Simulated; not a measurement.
# MnSe: magnetic order and moments, part 3 of 4

This session on MnSe sets out to make a base run at the listed cell, then find which magnetic order is lowest.

DFT PBE, scalar-relativistic, plane waves, PAW. Earlier steps stand in the parts before.

## (7) Start: antiferromagnetic, doubled cell, propagation vector (0, 0, 1/2)

The COD entry's cell or inner coordinates are ideal or old and differ from later refinements, so a difference from it is no clean test against experiment.

File input.yaml:

```yaml
crystal:
  lattice:
    - [0.0, 2.724, 2.724]
    - [2.724, 0.0, 2.724]
    - [5.448, 5.448, 0.0]
  atoms:
    - { symbol: Mn, position: [0.0, 0.0, 0.0], spin: 4.0 }
    - { symbol: Se, position: [0.5, 0.5, 0.25] }
    - { symbol: Mn, position: [0.0, 0.0, 0.5], spin: -4.0 }
    - { symbol: Se, position: [0.5, 0.5, 0.75] }
basis:
  ecutwfc: 420
kpoints:
  mp_grid: { grid: [14, 14, 7] }
hamiltonian:
  xc: pbe
scf:
  occupations: { method: gaussian, width: 0.1 }
  lower_state_search: "off"
output:
  forces: true
  stress: true
  eigenvalues: true
  populations: true
magnetization:
  spin_polarized: true
```

The run is started by

```
> dft run input.yaml --threads 1 --pin off --max-ram 2560MiB --backend cpu --events-out ev --progress --plain --runs-dir out
```

The log of the run:

```text
Warning: RAYON_NUM_THREADS=1 ignored (pool sized by the plan → 1); use --threads N
Engine: dft, aarch64-unknown-linux-gnu
Pseudopotentials: kind: paw
Pseudopotential: Mn, paw, valence charge 15, recommended cutoff 420 eV (normal), Mn.paw
Pseudopotential: Se, paw, valence charge 16, recommended cutoff 420 eV (normal), Se.paw
Functional definition: PBE
  parameter kappa = 0.804
  parameter beta = 0.06672455060314922
  exchange = pbe_x(kappa = kappa, mu = beta*pi^2/3)
  correlation = pbe_c(beta = beta)
Crystal: 4 atoms, lattice volume = 80.850 Å³
Basis set: ecut = 420 eV, 1545 PW (Γ), exchange–correlation on 54×54×108 points (8 copies of the dense FFT grid, shifted against one another)
Bands: 42, of which v1, the nominal top of the filled ones, is band 31 counted from 1 (30 counted from 0)
Symmetry: 12 space group operations
Space group: R-3m (ITA 166), of the structure as read, at distance tolerance 4.3e-5 Å
Magnetic group: BNS 166.102 (UNI 1332), of the structure as read, at distance tolerance 4.3e-5 Å
k-points: 144 of 1372
Non-local potential: Mn, projectors of the file, l = 0: 3, l = 1: 2, l = 2: 3, l = 3: 1
Non-local potential: Se, projectors of the file, l = 0: 2, l = 1: 2, l = 2: 3, l = 3: 1
PAW form: soft (Blöchl's): semilocal exchange-correlation on the pseudo side does not see the compensation charge
PAW one-centre angular grid: Mn, 590 points (default); XC on 64 Gauss nodes
PAW one-centre angular grid: Se, 590 points (default); XC on 64 Gauss nodes
Initial density: superposition of atomic densities (chi_scale 0.1, normalization cell, long waves kept (reshape's long-wave potential 0.00 eV rms))
Starting moments: Σ|m| = 8 μB on 2 of 4 sites
Starting magnetic order: antiferromagnet; a translation exchanges its spin sublattices: spin-degenerate at every k-point
Initial wavefunctions: pseudopotential atomic-orbital guess
Functional: x = pbe(κ = 0.804, μ = 0.2195149727645171), c = pbe(β = 0.06672455060314922)
SCF iter   1: F=—  HF=-18747.748728 eV  |F-HF|=—  |Δ(HF+E_count)|=         —  Δρ=2.10e-1 (↑2.10e-1 ↓2.10e-1)  dr2=1.33e2  dr2_m=6.16e0  M=0.000 μB ∫|m|=4.127 μB  β_m=0.30  ethr=3.10e-3  ⟨swp⟩=4.8  Hψ=19785  notcnv=0  defer=78
preconditioner: auto → Kerker (q_TF=auto, 2.610 Å⁻¹)  [metal: Δε(μ)=0.003 eV  Ē_g=8.493 eV  σ=0.100 eV  W_gap=0.01  n_scr=28 (ndim 8)  ℏωp=21.1 eV  f_vac=0.000  D(μ)=9.48/eV (n_scr^D=128)]
spin=Collinear: Kerker preconditioning applied to the charge; magnetization (m = ρ↑ − ρ↓) channel mixes plain (no charge-response kernel on spin).
SCF iter   2: F=—  HF=-18738.384930 eV  |F-HF|=—  |Δ(HF+E_count)|=    9.36e0  Δρ=5.20e-2 (↑5.20e-2 ↓5.20e-2)  dr2=3.70e0  dr2_m=3.93e-1  M=0.000 μB ∫|m|=8.734 μB  β_m=0.30  ethr=3.10e-3  ⟨swp⟩=4.0  Hψ=15426  notcnv=0  defer=502
Mixer restart at iter 2: flushing history
preconditioner: auto → Resta (q_TF=auto, 2.610 Å⁻¹)  ε∞=7.3  [insulator: Δε(μ)=0.515 eV  Ē_g=8.383 eV  σ=0.100 eV  W_gap=1.00  n_scr=28 (ndim 8)  ℏωp=21.1 eV  f_vac=0.000  D(μ)=0.00/eV (n_scr^D=0)  ε∞_Penn≈7.3]
spin=Collinear: Resta preconditioning applied to the charge; magnetization (m = ρ↑ − ρ↓) channel mixes plain (no charge-response kernel on spin).
spin-set hold released at iteration 2 (the charge has settled, or the pull on large starting moments outlasts its swing): the magnetisation degrees of freedom join the quasi-Newton model from the next iteration; the mixer history was flushed
SCF iter   3: F=—  HF=-18737.266297 eV  |F-HF|=—  |Δ(HF+E_count)|=    1.12e0  Δρ=2.83e-2 (↑2.83e-2 ↓2.83e-2)  dr2=3.72e-1  dr2_m=3.96e-1  M=0.000 μB ∫|m|=8.718 μB  β_m=0.39  ethr=3.10e-3  ⟨swp⟩=3.0  Hψ=13123  notcnv=0  defer=645
SCF iter   4: F=—  HF=-18737.270074 eV  |F-HF|=—  |Δ(HF+E_count)|=   3.78e-3  Δρ=1.68e-2 (↑1.68e-2 ↓1.68e-2)  dr2=1.00e-1  dr2_m=1.67e-1  M=0.000 μB ∫|m|=8.788 μB  β_m=0.68  ethr=6.00e-4  ⟨swp⟩=3.0  Hψ=12437  notcnv=0  defer=632
SCF iter   5: F=—  HF=-18737.346401 eV  |F-HF|=—  |Δ(HF+E_count)|=   7.63e-2  Δρ=2.30e-3 (↑2.30e-3 ↓2.30e-3)  dr2=1.54e-2  dr2_m=1.00e-3  M=0.000 μB ∫|m|=8.930 μB  β_m=0.83  ethr=1.62e-4  ⟨swp⟩=2.9  Hψ=11457  notcnv=0  defer=632
SCF iter   6: F=—  HF=-18737.344492 eV  |F-HF|=—  |Δ(HF+E_count)|=   1.91e-3  Δρ=9.91e-4 (↑9.91e-4 ↓9.91e-4)  dr2=1.80e-3  dr2_m=1.33e-4  M=0.000 μB ∫|m|=8.920 μB  β_m=0.87  ethr=2.49e-5  ⟨swp⟩=2.0  Hψ=7275  notcnv=0  defer=632
SCF iter   7: F=—  HF=-18737.344511 eV  |F-HF|=—  |Δ(HF+E_count)|=   1.95e-5  Δρ=2.57e-4 (↑2.57e-4 ↓2.57e-4)  dr2=1.83e-4  dr2_m=3.65e-6  M=0.000 μB ∫|m|=8.919 μB  β_m=0.93  ethr=2.91e-6  ⟨swp⟩=2.2  Hψ=7596  notcnv=0  defer=632
SCF iter   8: F=—  HF=-18737.344565 eV  |F-HF|=—  |Δ(HF+E_count)|=   5.41e-5  Δρ=8.59e-5 (↑8.59e-5 ↓8.59e-5)  dr2=2.42e-5  dr2_m=2.03e-6  M=0.000 μB ∫|m|=8.920 μB  β_m=0.81  ethr=2.94e-7  ⟨swp⟩=2.0  Hψ=9160  notcnv=0  defer=632
SCF iter   9: F=—  HF=-18737.344563 eV  |F-HF|=—  |Δ(HF+E_count)|=   2.79e-6  Δρ=2.56e-5 (↑2.56e-5 ↓2.56e-5)  dr2=1.67e-6  dr2_m=3.74e-8  M=0.000 μB ∫|m|=8.920 μB  β_m=0.90  ethr=3.91e-8  ⟨swp⟩=2.0  Hψ=9531  notcnv=0  defer=632
SCF iter  10: F=-18737.344564 eV  HF=-18737.344564 eV  |F-HF|=3.22e-8  |Δ(HF+E_count)|=   9.23e-7  Δρ=3.29e-6 (↑3.29e-6 ↓3.29e-6)  dr2=3.12e-8  dr2_m=5.90e-10  M=0.000 μB ∫|m|=8.920 μB  ethr=1.61e-10  ⟨swp⟩=8.7  Hψ=30252  notcnv=0
SCF 1 converged in 10 iterations: F = -18737.344564 eV  dr2 = 3.12e-8
SCF converged after 10 iterations
Magnetization: 0.0000 μB (31.0000 up, 31.0000 down)
Absolute magnetization: 8.9255 μB (∫|ρ↑−ρ↓|, with the PAW one-centre terms)
Spin contamination: 4.6857 ħ² per cell (⟨S²⟩ above its minimum at these occupations)
Per-site moments (μB) at R_I (Å): [(4.203294581985812, 1.1236500000000003), (-1.2133722869371752e-15, 1.1236500000000003), (-4.203294581985812, 1.1236500000000003), (1.2688460032446358e-15, 1.1236500000000003)]
Free energy (F): -18737.344564 eV
Harris-Foulkes:  -18737.344564 eV  (|F-HF|=3.22e-8)
Internal energy: -18737.344564 eV  (E = F + TS)
E sigma→0 (E₀):  -18737.344564 eV
Fermi energy:    11.080615 eV
--- Per-component energies (eV) ---
  E_band       = -1296.396669
  E_kinetic    = 836.513263
  E_local      = -8833.087353  (includes V_loc(G=0)·N_el)
  E_nonlocal   = -685.368850
  E_hartree    = 4024.293217
  E_xc         = -429.978493
  E_vxc        = -479.577727  (∫ρ·V_xc dr)
  E_paw        = -6438.288109  (= ΣΔE_a)
  E_vpaw       = -183.454996  (= ΣTr[D̂ρ^β])
  E_aug_tail   = -0.001091  (compensation charges beyond the density's cutoff)
  E_ewald      = -7211.427147
  E_smearing   = -0.000000  (= −TS)
  E_closure    = -0.000000  (closes the sum)
  Σ components = -18737.344564   (vs F -18737.344564, Δ=0.00e0)
--- Forces (eV/Å), atoms counted from 1 ---
  atom   1  Mn    -0.00000000     0.00000000     0.00000000
  atom   2  Se     0.00000000     0.00000000    -0.00000000
  atom   3  Mn     0.00000000    -0.00000000     0.00000000
  atom   4  Se    -0.00000000    -0.00000000     0.00000000
  max |Σ_I F_I| component: 1.01e-28 eV/Å
--- Stress (GPa, compression-positive) ---
       -1.765847      -0.085945       0.085945
       -0.085945      -1.765847       0.085945
        0.085945       0.085945      -1.765847
  P = ⅓ Tr σ = -1.7658 GPa (-17.658 kbar)
--- Band table (eV; the first three rows and the last of 288) ---
  k-point 0 ↑: bands = ["-70.8001", "-66.2120", "-39.5577", "-39.5577", "-39.5566", "-36.7992", "-36.7992", "-36.7990", "-36.7990", "-36.7945", "-36.7945", "-36.7941", "-36.7941", "-36.7928", "-36.7926", "-35.0596", "-35.0596", "-35.0463", "-3.2903", "-2.1613", "4.6411", "6.9284", "6.9284", "7.9455", "7.9455", "8.1061", "9.5450", "9.5450", "9.7154", "9.7154", "9.7208", "11.8602", "11.8602", "11.9274", "12.6227", "13.2830", "13.2830", "13.8494", "16.4643", "16.4643", "19.6118", "19.8891"]
  k-point 1 ↑: bands = ["-70.8001", "-66.2121", "-39.5577", "-39.5577", "-39.5566", "-36.7993", "-36.7993", "-36.7988", "-36.7988", "-36.7945", "-36.7945", "-36.7941", "-36.7941", "-36.7928", "-36.7926", "-35.0597", "-35.0597", "-35.0464", "-3.2457", "-2.2335", "4.8141", "6.9529", "6.9529", "7.9475", "7.9475", "8.0566", "9.1952", "9.1952", "9.2883", "10.0833", "10.0833", "11.8518", "11.8518", "11.9396", "13.0328", "13.2032", "13.2032", "13.9884", "16.6470", "16.6470", "19.1857", "19.5763"]
  k-point 2 ↑: bands = ["-70.8001", "-66.2121", "-39.5577", "-39.5577", "-39.5566", "-36.7995", "-36.7995", "-36.7987", "-36.7987", "-36.7945", "-36.7945", "-36.7942", "-36.7942", "-36.7928", "-36.7926", "-35.0596", "-35.0596", "-35.0464", "-3.1162", "-2.4228", "5.2984", "7.0135", "7.0135", "7.7593", "7.9524", "7.9524", "8.6348", "8.8484", "8.8484", "10.4764", "10.4764", "11.8303", "11.8303", "11.8795", "13.0268", "13.0268", "13.8648", "14.3317", "17.1401", "17.1401", "18.4169", "19.1191"]
  k-point 143 ↓: bands = ["-70.7999", "-66.2118", "-39.5600", "-39.5596", "-39.5564", "-36.7993", "-36.7991", "-36.7988", "-36.7987", "-36.7944", "-36.7943", "-36.7942", "-36.7941", "-36.7924", "-36.7924", "-35.0636", "-35.0628", "-35.0449", "-2.0084", "-1.9960", "5.6190", "5.7006", "6.2674", "6.5419", "6.9851", "7.1874", "8.1831", "8.3729", "8.5411", "9.3214", "9.7997", "11.9241", "12.1143", "12.2751", "12.3561", "12.8050", "14.9338", "15.6670", "16.6769", "17.5373", "18.5649", "18.8263"]
--- Löwdin populations: 4 sites ---
  site symbol       q [e]    m [muB]
     0     Mn     14.0283     4.4114
     1     Se     16.8447    -0.0000
     2     Mn     14.0283    -4.4114
     3     Se     16.8447    -0.0000
  spilling = 0.004096 (of n_electrons = 62.000000)
```

It took 43 s on 1 thread of Arm Neoverse V1, shared host; peak memory 0.77 GiB.

Read-out: -4684.3361 eV/atom at zero smearing, pressure -1.77 GPa and a gap of 0.71 eV on the mesh. Site moments in spheres: Mn +4.20, Mn -4.20 μB; cell moment 0.00 μB.

## (8) Magnetic start: antiferromagnetic, doubled cell, propagation vector (0, 1/2, 1/2)

input.yaml, as its differences from that of step 7:

```diff
@@ -3,3 +3,3 @@
     - [0.0, 2.724, 2.724]
-    - [2.724, 0.0, 2.724]
+    - [5.448, 2.724, 2.724]
     - [5.448, 5.448, 0.0]
@@ -7,5 +7,5 @@
     - { symbol: Mn, position: [0.0, 0.0, 0.0], spin: 4.0 }
-    - { symbol: Se, position: [0.5, 0.5, 0.25] }
+    - { symbol: Se, position: [0.5, 0.5, 0.0] }
     - { symbol: Mn, position: [0.0, 0.0, 0.5], spin: -4.0 }
-    - { symbol: Se, position: [0.5, 0.5, 0.75] }
+    - { symbol: Se, position: [0.5, 0.5, 0.5] }
 basis:
```

The run is started by

```
> dft run input.yaml --threads 1 --pin off --max-ram 2560MiB --backend cpu --events-out ev --progress --plain --runs-dir out
```

The log of the run:

```text
Warning: RAYON_NUM_THREADS=1 ignored (pool sized by the plan → 1); use --threads N
Engine: dft, aarch64-unknown-linux-gnu
Pseudopotentials: kind: paw
Pseudopotential: Mn, paw, valence charge 15, recommended cutoff 420 eV (normal), Mn.paw
Pseudopotential: Se, paw, valence charge 16, recommended cutoff 420 eV (normal), Se.paw
Functional definition: PBE
  parameter kappa = 0.804
  parameter beta = 0.06672455060314922
  exchange = pbe_x(kappa = kappa, mu = beta*pi^2/3)
  correlation = pbe_c(beta = beta)
Crystal: 4 atoms, lattice volume = 80.850 Å³
Basis set: ecut = 420 eV, 1539 PW (Γ), exchange–correlation on 54×90×108 points (8 copies of the dense FFT grid, shifted against one another)
Bands: 42, of which v1, the nominal top of the filled ones, is band 31 counted from 1 (30 counted from 0)
Symmetry: 16 space group operations
Space group: P4/mmm (ITA 123), of the structure as read, at distance tolerance 4.3e-5 Å
Magnetic group: BNS 123.350 (UNI 1010), of the structure as read, at distance tolerance 4.3e-5 Å
k-points: 144 of 1372
Non-local potential: Mn, projectors of the file, l = 0: 3, l = 1: 2, l = 2: 3, l = 3: 1
Non-local potential: Se, projectors of the file, l = 0: 2, l = 1: 2, l = 2: 3, l = 3: 1
PAW form: soft (Blöchl's): semilocal exchange-correlation on the pseudo side does not see the compensation charge
PAW one-centre angular grid: Mn, 590 points (default); XC on 64 Gauss nodes
PAW one-centre angular grid: Se, 590 points (default); XC on 64 Gauss nodes
Initial density: superposition of atomic densities (chi_scale 0.1, normalization cell, long waves kept (reshape's long-wave potential 0.00 eV rms))
Starting moments: Σ|m| = 8 μB on 2 of 4 sites
Starting magnetic order: antiferromagnet; a translation exchanges its spin sublattices: spin-degenerate at every k-point
Initial wavefunctions: pseudopotential atomic-orbital guess
Functional: x = pbe(κ = 0.804, μ = 0.2195149727645171), c = pbe(β = 0.06672455060314922)
SCF iter   1: F=—  HF=-18747.817123 eV  |F-HF|=—  |Δ(HF+E_count)|=         —  Δρ=2.08e-1 (↑2.08e-1 ↓2.08e-1)  dr2=1.31e2  dr2_m=6.03e0  M=0.000 μB ∫|m|=4.382 μB  β_m=0.30  ethr=3.10e-3  ⟨swp⟩=4.7  Hψ=19671  notcnv=0  defer=79
preconditioner: auto → Kerker (q_TF=auto, 2.610 Å⁻¹)  [metal: Δε(μ)=0.002 eV  Ē_g=8.486 eV  σ=0.100 eV  W_gap=0.01  n_scr=28 (ndim 8)  ℏωp=21.1 eV  f_vac=0.000  D(μ)=11.75/eV (n_scr^D=180)]
spin=Collinear: Kerker preconditioning applied to the charge; magnetization (m = ρ↑ − ρ↓) channel mixes plain (no charge-response kernel on spin).
SCF iter   2: F=—  HF=-18738.214165 eV  |F-HF|=—  |Δ(HF+E_count)|=    9.60e0  Δρ=5.20e-2 (↑5.20e-2 ↓5.20e-2)  dr2=3.90e0  dr2_m=3.35e-1  M=0.000 μB ∫|m|=8.903 μB  β_m=0.30  ethr=3.10e-3  ⟨swp⟩=4.0  Hψ=15261  notcnv=0  defer=535
Mixer restart at iter 2: flushing history
spin-set hold released at iteration 2 (the charge has settled, or the pull on large starting moments outlasts its swing): the magnetisation degrees of freedom join the quasi-Newton model from the next iteration; the mixer history was flushed
SCF iter   3: F=—  HF=-18737.096238 eV  |F-HF|=—  |Δ(HF+E_count)|=    1.12e0  Δρ=2.85e-2 (↑2.85e-2 ↓2.85e-2)  dr2=4.44e-1  dr2_m=3.72e-1  M=0.000 μB ∫|m|=8.910 μB  β_m=0.40  ethr=3.10e-3  ⟨swp⟩=3.0  Hψ=12976  notcnv=0  defer=680
SCF iter   4: F=—  HF=-18737.080781 eV  |F-HF|=—  |Δ(HF+E_count)|=   1.55e-2  Δρ=1.72e-2 (↑1.72e-2 ↓1.72e-2)  dr2=9.55e-2  dr2_m=1.81e-1  M=0.000 μB ∫|m|=9.018 μB  β_m=0.70  ethr=7.17e-4  ⟨swp⟩=3.0  Hψ=11805  notcnv=0  defer=690
SCF iter   5: F=—  HF=-18737.153534 eV  |F-HF|=—  |Δ(HF+E_count)|=   7.28e-2  Δρ=2.52e-3 (↑2.52e-3 ↓2.52e-3)  dr2=2.09e-2  dr2_m=1.46e-3  M=0.000 μB ∫|m|=9.246 μB  β_m=0.83  ethr=1.54e-4  ⟨swp⟩=2.8  Hψ=12042  notcnv=0  defer=689
SCF iter   6: F=—  HF=-18737.151046 eV  |F-HF|=—  |Δ(HF+E_count)|=   2.49e-3  Δρ=1.40e-3 (↑1.40e-3 ↓1.40e-3)  dr2=2.85e-3  dr2_m=3.62e-4  M=0.000 μB ∫|m|=9.225 μB  β_m=0.89  ethr=3.37e-5  ⟨swp⟩=2.0  Hψ=7608  notcnv=0  defer=689
SCF iter   7: F=—  HF=-18737.151129 eV  |F-HF|=—  |Δ(HF+E_count)|=   8.28e-5  Δρ=3.22e-4 (↑3.22e-4 ↓3.22e-4)  dr2=2.59e-4  dr2_m=1.80e-6  M=0.000 μB ∫|m|=9.222 μB  β_m=0.95  ethr=4.60e-6  ⟨swp⟩=2.0  Hψ=7166  notcnv=0  defer=685
SCF iter   8: F=—  HF=-18737.151234 eV  |F-HF|=—  |Δ(HF+E_count)|=   1.05e-4  Δρ=9.80e-5 (↑9.80e-5 ↓9.80e-5)  dr2=3.52e-5  dr2_m=2.29e-6  M=0.000 μB ∫|m|=9.224 μB  β_m=0.79  ethr=4.17e-7  ⟨swp⟩=2.0  Hψ=9119  notcnv=0  defer=685
SCF iter   9: F=—  HF=-18737.151222 eV  |F-HF|=—  |Δ(HF+E_count)|=   1.22e-5  Δρ=4.02e-5 (↑4.02e-5 ↓4.02e-5)  dr2=4.30e-6  dr2_m=1.33e-7  M=0.000 μB ∫|m|=9.224 μB  β_m=0.90  ethr=5.67e-8  ⟨swp⟩=2.0  Hψ=9275  notcnv=0  defer=685
SCF iter  10: F=—  HF=-18737.151224 eV  |F-HF|=—  |Δ(HF+E_count)|=   2.27e-6  Δρ=9.40e-6 (↑9.40e-6 ↓9.40e-6)  dr2=2.89e-7  dr2_m=1.59e-8  M=0.000 μB ∫|m|=9.223 μB  β_m=0.95  ethr=6.94e-9  ⟨swp⟩=2.0  Hψ=7242  notcnv=0  defer=685
SCF iter  11: F=-18737.151224 eV  HF=-18737.151224 eV  |F-HF|=6.82e-9  |Δ(HF+E_count)|=   1.64e-7  Δρ=2.57e-6 (↑2.57e-6 ↓2.57e-6)  dr2=2.30e-8  dr2_m=7.02e-10  M=0.000 μB ∫|m|=9.223 μB  ethr=1.61e-10  ⟨swp⟩=9.5  Hψ=28648  notcnv=0
SCF 1 converged in 11 iterations: F = -18737.151224 eV  dr2 = 2.30e-8
SCF converged after 11 iterations
Magnetization: 0.0000 μB (31.0000 up, 31.0000 down)
Absolute magnetization: 9.2204 μB (∫|ρ↑−ρ↓|, with the PAW one-centre terms)
Spin contamination: 4.7719 ħ² per cell (⟨S²⟩ above its minimum at these occupations)
Per-site moments (μB) at R_I (Å): [(4.275510565814833, 1.1236500000000003), (-0.04608409639948342, 1.1236500000000003), (-4.275510565814833, 1.1236500000000003), (0.04608409639948339, 1.1236500000000003)]
Free energy (F): -18737.151224 eV
Harris-Foulkes:  -18737.151224 eV  (|F-HF|=6.82e-9)
Internal energy: -18737.145420 eV  (E = F + TS)
E sigma→0 (E₀):  -18737.148322 eV
Entropy (-TS):   -0.005804 eV (-1.451 meV/atom)
Fermi energy:    11.185300 eV
--- Per-component energies (eV) ---
  E_band       = -1299.430887
  E_kinetic    = 835.541773
  E_local      = -8828.212930  (includes V_loc(G=0)·N_el)
  E_nonlocal   = -685.930675
  E_hartree    = 4020.419613
  E_xc         = -430.023606
  E_vxc        = -479.659853  (∫ρ·V_xc dr)
  E_paw        = -6437.511357  (= ΣΔE_a)
  E_vpaw       = -182.002912  (= ΣTr[D̂ρ^β])
  E_aug_tail   = -0.001091  (compensation charges beyond the density's cutoff)
  E_ewald      = -7211.427147
  E_smearing   = -0.005804  (= −TS)
  E_closure    = -0.000000  (closes the sum)
  Σ components = -18737.151224   (vs F -18737.151224, Δ=0.00e0)
--- Forces (eV/Å), atoms counted from 1 ---
  atom   1  Mn     0.00000000     0.00000000    -0.00000000
  atom   2  Se     0.00000000     0.00000000     0.00000000
  atom   3  Mn     0.00000000     0.00000000    -0.00000000
  atom   4  Se     0.00000000     0.00000000    -0.00000000
  max |Σ_I F_I| component: 1.40e-29 eV/Å
--- Stress (GPa, compression-positive) ---
       -1.232358      -0.000000       0.000000
       -0.000000      -1.343026       0.000000
        0.000000       0.000000      -1.343026
  P = ⅓ Tr σ = -1.3061 GPa (-13.061 kbar)
--- Band table (eV; the first three rows and the last of 288) ---
  k-point 0 ↑: bands = ["-70.9595", "-66.3289", "-39.7483", "-39.6942", "-39.6942", "-36.7949", "-36.7903", "-36.7883", "-36.7883", "-36.7857", "-36.7842", "-36.7816", "-36.7806", "-36.7764", "-36.7764", "-35.1884", "-35.1569", "-35.1569", "-3.2872", "-2.0050", "5.6235", "7.4409", "7.8458", "7.8519", "7.8519", "8.0357", "8.0357", "8.0826", "9.7215", "9.7268", "9.7268", "10.8799", "11.5708", "11.5859", "11.8901", "11.8901", "12.0424", "13.0138", "16.7883", "19.8668", "19.8668", "19.9653"]
  k-point 1 ↑: bands = ["-70.9595", "-66.3290", "-39.7483", "-39.6947", "-39.6943", "-36.7948", "-36.7901", "-36.7883", "-36.7883", "-36.7860", "-36.7842", "-36.7815", "-36.7806", "-36.7765", "-36.7764", "-35.1883", "-35.1574", "-35.1566", "-3.1694", "-1.9807", "5.7378", "6.8904", "7.3228", "7.7982", "7.8143", "7.8617", "7.9943", "8.3782", "8.9012", "9.5658", "9.8492", "11.2127", "11.8994", "11.9221", "11.9785", "12.0330", "12.5985", "13.9267", "17.0404", "18.7327", "19.4752", "19.9691"]
  k-point 2 ↑: bands = ["-70.9595", "-66.3289", "-39.7482", "-39.6957", "-39.6944", "-36.7947", "-36.7898", "-36.7883", "-36.7883", "-36.7866", "-36.7840", "-36.7814", "-36.7807", "-36.7765", "-36.7764", "-35.1883", "-35.1585", "-35.1558", "-2.8496", "-1.9671", "5.8488", "6.0589", "6.8551", "6.9313", "7.6086", "7.8838", "7.9492", "8.2910", "8.5650", "9.2360", "10.5051", "11.7045", "11.9207", "11.9685", "12.1652", "12.9686", "13.8415", "15.3324", "17.5137", "17.8968", "18.2322", "18.3046"]
  k-point 143 ↓: bands = ["-70.9594", "-66.3288", "-39.7480", "-39.6962", "-39.6962", "-36.7947", "-36.7904", "-36.7884", "-36.7884", "-36.7859", "-36.7834", "-36.7808", "-36.7803", "-36.7765", "-36.7765", "-35.1880", "-35.1596", "-35.1596", "-2.0349", "-1.9777", "5.6220", "5.6220", "7.5845", "7.5845", "7.9878", "8.0446", "8.0446", "8.0563", "8.0832", "8.1766", "8.3972", "11.2596", "11.4057", "11.4057", "11.9127", "12.3767", "12.4154", "12.7770", "16.9260", "16.9260", "21.5552", "21.5552"]
--- Löwdin populations: 4 sites ---
  site symbol       q [e]    m [muB]
     0     Mn     14.0107     4.4897
     1     Se     16.8506    -0.0778
     2     Mn     14.0107    -4.4897
     3     Se     16.8506     0.0778
  spilling = 0.004475 (of n_electrons = 62.000000)
```

Wall time 48 s (1 thread of Arm Neoverse V1, shared host); peak memory 0.79 GiB.

Read-out: -4684.2871 eV/atom at zero smearing, pressure -1.31 GPa and no gap on the mesh. Site moments in spheres: Mn +4.28, Mn -4.28 μB; cell moment 0.00 μB.

(Part 3 of 4 ends here.)
